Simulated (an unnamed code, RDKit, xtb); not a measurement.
# C6H11ClO2: which of the isomers drawn lies lowest?, part 2 of 2

Which of a sample of isomers of C6H11ClO2 is the most stable in the gas at 298.15 K, and what are its properties? The sample is small against all isomers, and the most stable one of this formula need not be in it.

xtb, the unnamed code and PySCF; isolated molecules.

## Step 6: Ranking at B3LYP/def2-SVP

| label | spin | r2SCAN-D4/def2-SVP (kcal/mol) | B3LYP/def2-SVP, relaxed (kcal/mol) |
| --- | --- | --- | --- |
| c132a | singlet | 0.0 | 0.0 |
| c256b | singlet | 4.9 | 3.0 |
| c778a | singlet | 2.4 | 3.3 |
| c332d | singlet | 7.5 | 5.1 |
| c149b | singlet | 11.0 | 10.1 |
| c119d | singlet | 20.7 | 20.1 |
| c602c | singlet | 20.7 | 21.8 |

c132a: Some bond lengths: C1–C2 1.531 Å, C2–C3 1.546 Å, C3–C4 1.532 Å, C3–C5 1.537 Å, C5–C6 1.514 Å, C4–Cl7 1.818 Å, C6–O8 1.209 Å, C6–O9 1.348 Å, C1–H10 1.101 Å, C1–H11 1.102 Å, C1–H12 1.103 Å, C2–H13 1.102 Å, C2–H14 1.104 Å, C3–H15 1.105 Å, C4–H16 1.097 Å, C4–H17 1.096 Å. Some angles: C1–C2–C3 115.0°, C2–C3–C4 111.3°, C2–C3–C5 112.3°, C4–C3–C5 112.7°, C3–C4–Cl7 112.3°, C3–C5–C6 116.3°, C5–C6–O8 126.8°, C5–C6–O9 111.2°, O8–C6–O9 122.0°, C1–C2–H13 110.1°.

c256b: Some bond lengths: C1–C2 1.520 Å, C3–C4 1.516 Å, C4–C5 1.528 Å, C5–C6 1.523 Å, C6–Cl7 1.818 Å, C2–O8 1.440 Å, C3–O8 1.345 Å, C3–O9 1.209 Å, C1–H10 1.101 Å, C1–H11 1.102 Å, C1–H12 1.100 Å, C2–H13 1.100 Å, C2–H14 1.100 Å, C4–H15 1.103 Å, C4–H16 1.103 Å, C5–H17 1.102 Å. Some angles: C1–C2–O8 111.7°, C3–C4–C5 113.9°, C4–C3–O8 111.0°, C4–C3–O9 125.3°, O8–C3–O9 123.8°, C4–C5–C6 115.0°, C5–C6–Cl7 112.3°, C2–O8–C3 117.8°, C1–C2–H13 111.3°, C1–C2–H14 111.0°.

c778a: Some bond lengths: C1–C2 1.510 Å, C3–C4 1.528 Å, C3–C5 1.535 Å, C3–C6 1.538 Å, C6–Cl7 1.807 Å, C2–O8 1.208 Å, C2–O9 1.348 Å, C3–O9 1.456 Å, C1–H10 1.102 Å, C1–H11 1.097 Å, C1–H12 1.100 Å, C4–H13 1.101 Å, C4–H14 1.100 Å, C4–H15 1.099 Å, C5–H16 1.101 Å, C5–H17 1.101 Å. Some angles: C1–C2–O8 124.9°, C1–C2–O9 110.4°, O8–C2–O9 124.8°, C4–C3–C5 111.0°, C4–C3–C6 111.7°, C4–C3–O9 103.6°, C5–C3–C6 109.0°, C5–C3–O9 110.3°, C6–C3–O9 111.0°, C3–C6–Cl7 113.3°.

c332d: Some bond lengths: C1–C2 1.529 Å, C2–C3 1.525 Å, C4–C5 1.520 Å, C5–C6 1.518 Å, C6–Cl7 1.810 Å, C3–O8 1.443 Å, C4–O8 1.343 Å, C4–O9 1.207 Å, C1–H10 1.101 Å, C1–H11 1.101 Å, C1–H12 1.103 Å, C2–H13 1.103 Å, C2–H14 1.105 Å, C3–H15 1.099 Å, C3–H16 1.101 Å, C5–H17 1.106 Å. Some angles: C1–C2–C3 114.1°, C2–C3–O8 112.0°, C4–C5–C6 112.6°, C5–C4–O8 111.3°, C5–C4–O9 124.2°, O8–C4–O9 124.4°, C5–C6–Cl7 111.4°, C3–O8–C4 117.6°, C1–C2–H13 110.6°, C1–C2–H14 110.1°.

## Step 7: Are they minima? Harmonic frequencies

The lowest few in one piece go on as finalists. In this search the thermal terms come from GFN2-xTB at its own nearest minimum. The first, c132a:

start.xyz

```xyz
20
c132a
C     -0.849192     1.532519    -3.583311
C     -0.275158     1.326142    -2.179302
C     -0.577181    -0.051781    -1.546794
C     -2.072102    -0.212751    -1.253802
C      0.302686    -0.334104    -0.318021
C      0.153021     0.619875     0.847716
Cl    -2.494960    -1.901804    -0.731435
O     -0.703642     1.460632     0.990166
O      1.111258     0.412910     1.773066
H     -0.525400     2.500155    -3.998040
H     -1.950760     1.532155    -3.592421
H     -0.511176     0.744612    -4.277385
H     -0.629620     2.121362    -1.503699
H      0.822683     1.435958    -2.228372
H     -0.312693    -0.824479    -2.290770
H     -2.674989    -0.023232    -2.149931
H     -2.394727     0.457870    -0.448561
H      0.084604    -1.342432     0.073546
H      1.368179    -0.351301    -0.599354
H      0.935508     1.034213     2.500990
```

Run with:

```
$ xtb start.xyz --gfn 2 --ohess tight
```

Standard output, shortened:

```text
* xtb version 6.7.1
[...]
          :  # basis functions                  53          :
[...]
          :  # electrons                        54          :
[...]
          :  Hamiltonian                  GFN2-xTB          :
[...]
          :  net charge                          0          :
          :  unpaired electrons                  0          :
[...]
   *** convergence criteria satisfied after 13 iterations ***
[...]
   *** GEOMETRY OPTIMIZATION CONVERGED AFTER 16 ITERATIONS ***
[...]
   *** convergence criteria satisfied after 3 iterations ***
[...]
         ::                     SUMMARY                     ::
         :::::::::::::::::::::::::::::::::::::::::::::::::::::
         :: total energy             -31.160727374013 Eh    ::
         :: gradient norm              0.000185062312 Eh/a0 ::
         :: HOMO-LUMO gap              4.532835722235 eV    ::
         ::.................................................::
         :: SCC energy               -31.468929074153 Eh    ::
         :: -> isotropic ES            0.055175421478 Eh    ::
         :: -> anisotropic ES          0.001488198583 Eh    ::
         :: -> anisotropic XC          0.007291696847 Eh    ::
         :: -> dispersion             -0.014971744023 Eh    ::
         :: repulsion energy           0.308201700139 Eh    ::
         :: add. restraining           0.000000000000 Eh    ::
         :: total charge               0.000000000000 e     ::
         :::::::::::::::::::::::::::::::::::::::::::::::::::::
[...]
        27        2.0000           -0.4071329             -11.0787 (HOMO)
        28                         -0.2405546              -6.5458 (LUMO)
[...]
molecular dipole:
                 x           y           z       tot (Debye)
 q only:        0.840       0.408      -0.339
   full:        0.825       0.451      -0.195       2.441
molecular quadrupole (traceless):
[...]
          | TOTAL ENERGY              -31.160727374031 Eh   |
          | TOTAL ENTHALPY            -30.986003606173 Eh   |
          | TOTAL FREE ENERGY         -31.034510453053 Eh   |
          | GRADIENT NORM               0.000184875072 Eh/α |
[...]
```

## Step 8: Zero-point energy and free-energy terms

As xtb prints them, at 298.15 K, with its own treatment of low modes:

| label | SMILES | spin | lowest mode (cm⁻¹) | zero-point (kcal/mol) | G − E (kcal/mol) |
| --- | --- | --- | --- | --- | --- |
| c132a | CC[C@H](CCl)CC(=O)O | singlet | 24 | 102.4 | 79.2 |
| c256b | CCOC(=O)CCCCl | singlet | 20 | 102.0 | 78.6 |
| c778a | CC(=O)OC(C)(C)CCl | singlet | 40 | 101.0 | 77.8 |
| c332d | CCCOC(=O)CCCl | singlet | 18 | 102.1 | 78.5 |
| c149b | C[C@H](CCl)[C@@H](C)OC=O | singlet | 45 | 101.9 | 78.9 |
| c119d | CO[C@@H](C)[C@@H](C)C(=O)Cl | singlet | 50 | 101.1 | 77.7 |
| c602c | CC[C@](C)(OC)C(=O)Cl | singlet | 47 | 101.2 | 78.3 |

## Step 9: The final energy

Each finalist gets a single point at PBE0-D4/def2-TZVP.

c132a, PBE0-D4/def2-TZVP:

input.yaml

```yaml
basis:
  gaussian:
    orbitals: def2-TZVP
crystal:
  periodic: [false, false, false]
  atoms:
    - {symbol: C, position_ang: [-0.849192, 1.532519, -3.583311]}
    - {symbol: C, position_ang: [-0.275158, 1.326142, -2.179302]}
    - {symbol: C, position_ang: [-0.577181, -0.051781, -1.546794]}
    - {symbol: C, position_ang: [-2.072102, -0.212751, -1.253802]}
    - {symbol: C, position_ang: [0.302686, -0.334104, -0.318021]}
    - {symbol: C, position_ang: [0.153021, 0.619875, 0.847716]}
    - {symbol: Cl, position_ang: [-2.494960, -1.901804, -0.731435]}
    - {symbol: O, position_ang: [-0.703642, 1.460632, 0.990166]}
    - {symbol: O, position_ang: [1.111258, 0.412910, 1.773066]}
    - {symbol: H, position_ang: [-0.525400, 2.500155, -3.998040]}
    - {symbol: H, position_ang: [-1.950760, 1.532155, -3.592421]}
    - {symbol: H, position_ang: [-0.511176, 0.744612, -4.277385]}
    - {symbol: H, position_ang: [-0.629620, 2.121362, -1.503699]}
    - {symbol: H, position_ang: [0.822683, 1.435958, -2.228372]}
    - {symbol: H, position_ang: [-0.312693, -0.824479, -2.290770]}
    - {symbol: H, position_ang: [-2.674989, -0.023232, -2.149931]}
    - {symbol: H, position_ang: [-2.394727, 0.457870, -0.448561]}
    - {symbol: H, position_ang: [0.084604, -1.342432, 0.073546]}
    - {symbol: H, position_ang: [1.368179, -0.351301, -0.599354]}
    - {symbol: H, position_ang: [0.935508, 1.034213, 2.500990]}
hamiltonian:
  xc: pbe0
  dispersion: d4
```

Run with:

```
$ dft run input.yaml --threads 4 --pin off --max-ram 8700MiB --events-out events.jsonl --progress --plain --runs-dir runs
```

Standard output:

```text
Warning: RAYON_NUM_THREADS=4 ignored (pool sized by the plan → 4); use --threads N
Functional definition: PBE0
  name "PBE0"
  parameter a = 0.25
  parameter kappa = 0.804
  parameter beta = 0.06672455060314922
  exchange = (1 - a)*pbe_x(kappa = kappa, mu = beta*pi^2/3) + a*exact_x
  correlation = pbe_c(beta = beta)
2134 factors; their error is unknown
mean field evaluation 1: about -22993.0692 eV, gradient 8.3e1 eV
mean field evaluation 2: about -22982.2878 eV, gradient 1.1e2 eV
mean field evaluation 4: about -23007.2760 eV, gradient 8.7e0 eV
mean field evaluation 8: about -23007.4067 eV, gradient 1.6e-1 eV
mean field evaluation 16: about -23007.4246 eV, gradient 5.7e-4 eV
mean field -23007.42463637 eV, -845.5072603941 hartree, gradient 6.9e-5 eV, S^2 0.000000; 0 other end points of the search recorded, 0 dependent functions left out
reference -23007.42467429 eV, -845.5072617877 hartree; 40, 40 occupied and 311, 311 virtual orbitals, 2134 factors
Total energy: -23007.86153068 eV, -845.5233159639 hartree
```

Run time: 8.1 s. Hardware: 4 threads of Intel Xeon Platinum 8488C (Sapphire Rapids), shared host; peak memory 1.1 GiB.

## Step 10: c256b at PBE0-D4/def2-TZVP

input.yaml

```yaml
basis:
  gaussian:
    orbitals: def2-TZVP
crystal:
  periodic: [false, false, false]
  atoms:
    - {symbol: C, position_ang: [-2.372252, -0.220431, -0.465750]}
    - {symbol: C, position_ang: [-1.786391, 1.081967, -0.985042]}
    - {symbol: C, position_ang: [0.117653, 1.566528, 0.366855]}
    - {symbol: C, position_ang: [0.612746, 2.447443, 1.496813]}
    - {symbol: C, position_ang: [2.068537, 2.194913, 1.887231]}
    - {symbol: C, position_ang: [2.333054, 0.850722, 2.552754]}
    - {symbol: Cl, position_ang: [1.446730, 0.677254, 4.130552]}
    - {symbol: O, position_ang: [-1.163886, 1.842519, 0.068060]}
    - {symbol: O, position_ang: [0.775609, 0.728122, -0.205020]}
    - {symbol: H, position_ang: [-3.082458, -0.033610, 0.354733]}
    - {symbol: H, position_ang: [-2.910090, -0.738806, -1.275775]}
    - {symbol: H, position_ang: [-1.577917, -0.888720, -0.101654]}
    - {symbol: H, position_ang: [-2.571258, 1.743432, -1.379794]}
    - {symbol: H, position_ang: [-1.044722, 0.892695, -1.775191]}
    - {symbol: H, position_ang: [0.464757, 3.494837, 1.185313]}
    - {symbol: H, position_ang: [-0.055295, 2.299211, 2.361394]}
    - {symbol: H, position_ang: [2.405379, 3.001203, 2.558311]}
    - {symbol: H, position_ang: [2.702805, 2.236605, 0.985057]}
    - {symbol: H, position_ang: [3.398829, 0.730395, 2.787870]}
    - {symbol: H, position_ang: [2.011213, 0.018099, 1.915458]}
hamiltonian:
  xc: pbe0
  dispersion: d4
```

Run with:

```
$ dft run input.yaml --threads 4 --pin off --max-ram 8700MiB --events-out events.jsonl --progress --plain --runs-dir runs
```

Standard output, shortened:

```text
Warning: RAYON_NUM_THREADS=4 ignored (pool sized by the plan → 4); use --threads N
[... 7 set-up lines as earlier in the session ...]
2134 factors; their error is unknown
mean field evaluation 1: about -22994.0507 eV, gradient 7.9e1 eV
mean field evaluation 2: about -22986.5116 eV, gradient 9.9e1 eV
mean field evaluation 4: about -23007.0761 eV, gradient 7.5e0 eV
mean field evaluation 8: about -23007.1776 eV, gradient 1.5e-1 eV
mean field evaluation 16: about -23007.1944 eV, gradient 5.8e-4 eV
mean field -23007.19438143 eV, -845.4987986813 hartree, gradient 4.8e-5 eV, S^2 0.000000; 0 other end points of the search recorded, 0 dependent functions left out
reference -23007.19442141 eV, -845.4988001504 hartree; 40, 40 occupied and 311, 311 virtual orbitals, 2134 factors
Total energy: -23007.59282434 eV, -845.5134411879 hartree
```

Wall time 8.1 s (4 threads of Intel Xeon Platinum 8488C (Sapphire Rapids), shared host); peak memory 1.1 GiB.

## Step 11: Free energies and the winner

Energies in kcal/mol from c132a; G adds the thermal terms to the PBE0-D4/def2-TZVP energy. The columns left of the relaxed level are at the tight-binding geometries.

| label | SMILES | spin | GFN2-xTB | HF/STO-3G | r2SCAN-D4/def2-SVP | B3LYP/def2-SVP | PBE0-D4/def2-TZVP | G | share at equilibrium |
| --- | --- | --- | --- | --- | --- | --- | --- | --- | --- |
| c132a | CC[C@H](CCl)CC(=O)O | singlet | 0.0 | 0.0 | 0.0 | 0.0 | 0.0 | 0.0 | 99.7 % |
| c778a | CC(=O)OC(C)(C)CCl | singlet | -2.2 | -4.0 | 2.4 | 3.3 | 4.7 | 3.4 | 0.3 % |
| c256b | CCOC(=O)CCCCl | singlet | 1.1 | -4.4 | 4.9 | 3.0 | 6.2 | 5.6 | < 0.1 % |
| c332d | CCCOC(=O)CCCl | singlet | 3.1 | -2.6 | 7.5 | 5.1 | 8.4 | 7.7 | < 0.1 % |
| c149b | C[C@H](CCl)[C@@H](C)OC=O | singlet | 6.4 | 3.3 | 11.0 | 10.1 | 12.0 | 11.6 | < 0.1 % |
| c119d | CO[C@@H](C)[C@@H](C)C(=O)Cl | singlet | 14.0 | 6.2 | 20.7 | 20.1 | 23.0 | 21.5 | < 0.1 % |
| c602c | CC[C@](C)(OC)C(=O)Cl | singlet | 15.2 | 8.0 | 20.7 | 21.8 | 24.2 | 23.3 | < 0.1 % |

Lowest found: c132a, `CC[C@H](CCl)CC(=O)O`, a singlet. Some bond lengths: C1–C2 1.531 Å, C2–C3 1.546 Å, C3–C4 1.532 Å, C3–C5 1.537 Å, C5–C6 1.514 Å, C4–Cl7 1.818 Å, C6–O8 1.209 Å, C6–O9 1.348 Å, C1–H10 1.101 Å, C1–H11 1.102 Å, C1–H12 1.103 Å, C2–H13 1.102 Å, C2–H14 1.104 Å, C3–H15 1.105 Å, C4–H16 1.097 Å, C4–H17 1.096 Å. Some angles: C1–C2–C3 115.0°, C2–C3–C4 111.3°, C2–C3–C5 112.3°, C4–C3–C5 112.7°, C3–C4–Cl7 112.3°, C3–C5–C6 116.3°, C5–C6–O8 126.8°, C5–C6–O9 111.2°, O8–C6–O9 122.0°, C1–C2–H13 110.1°.

```xyz
20

C    -0.8492    1.5325   -3.5833
C    -0.2752    1.3261   -2.1793
C    -0.5772   -0.0518   -1.5468
C    -2.0721   -0.2128   -1.2538
C     0.3027   -0.3341   -0.3180
C     0.1530    0.6199    0.8477
Cl   -2.4950   -1.9018   -0.7314
O    -0.7036    1.4606    0.9902
O     1.1113    0.4129    1.7731
H    -0.5254    2.5002   -3.9980
H    -1.9508    1.5322   -3.5924
H    -0.5112    0.7446   -4.2774
H    -0.6296    2.1214   -1.5037
H     0.8227    1.4360   -2.2284
H    -0.3127   -0.8245   -2.2908
H    -2.6750   -0.0232   -2.1499
H    -2.3947    0.4579   -0.4486
H     0.0846   -1.3424    0.0735
H     1.3682   -0.3513   -0.5994
H     0.9355    1.0342    2.5010
```

## Step 12: Results

This closing draws on all 2 parts.

| quantity | value |
| --- | --- |
| lowest structure found | CC[C@H](CCl)CC(=O)O, singlet |
| next finalist | CC(=O)OC(C)(C)CCl, singlet, 3.4 kcal/mol higher in G |
| share at equilibrium, among the finalists | 99.7 % |
| funnel | 54 starts, 54 minima at GFN2-xTB, 18 screening runs, 7 relaxed, 7 ranked |

What this shows: The lowest structure found is `CC[C@H](CCl)CC(=O)O`. The margin, 3.4 kcal/mol, is modest. r2SCAN-D4/def2-SVP and B3LYP/def2-SVP already put its bonding pattern lowest among the structures in one piece; GFN2-xTB favours the singlet CC(=O)OC(C)(C)CCl (c778b, not a finalist); HF/STO-3G favours the singlet CC1(C)OCO[C@@H]1CCl (c987b, not a finalist). 38 minima inside the window were never screened. Measured heats of formation are -513.8 kJ/mol (298.15 K; CRC Handbook of Chemistry and Physics) for c256b and -485.7 kJ/mol (298.15 K; CRC Handbook of Chemistry and Physics) for c332d: a difference of +28.1 kJ/mol, against +9.5 calculated. The search is not exhaustive (a finite list of starts, one conformer a finalist), so a lower isomer can't be ruled out. Only 14 drawn patterns were tried, so whole families of isomers are missing, and the result ranks this sample alone. The lowest isomer need not be the one that is made and kept in a bottle, which depends on barriers.
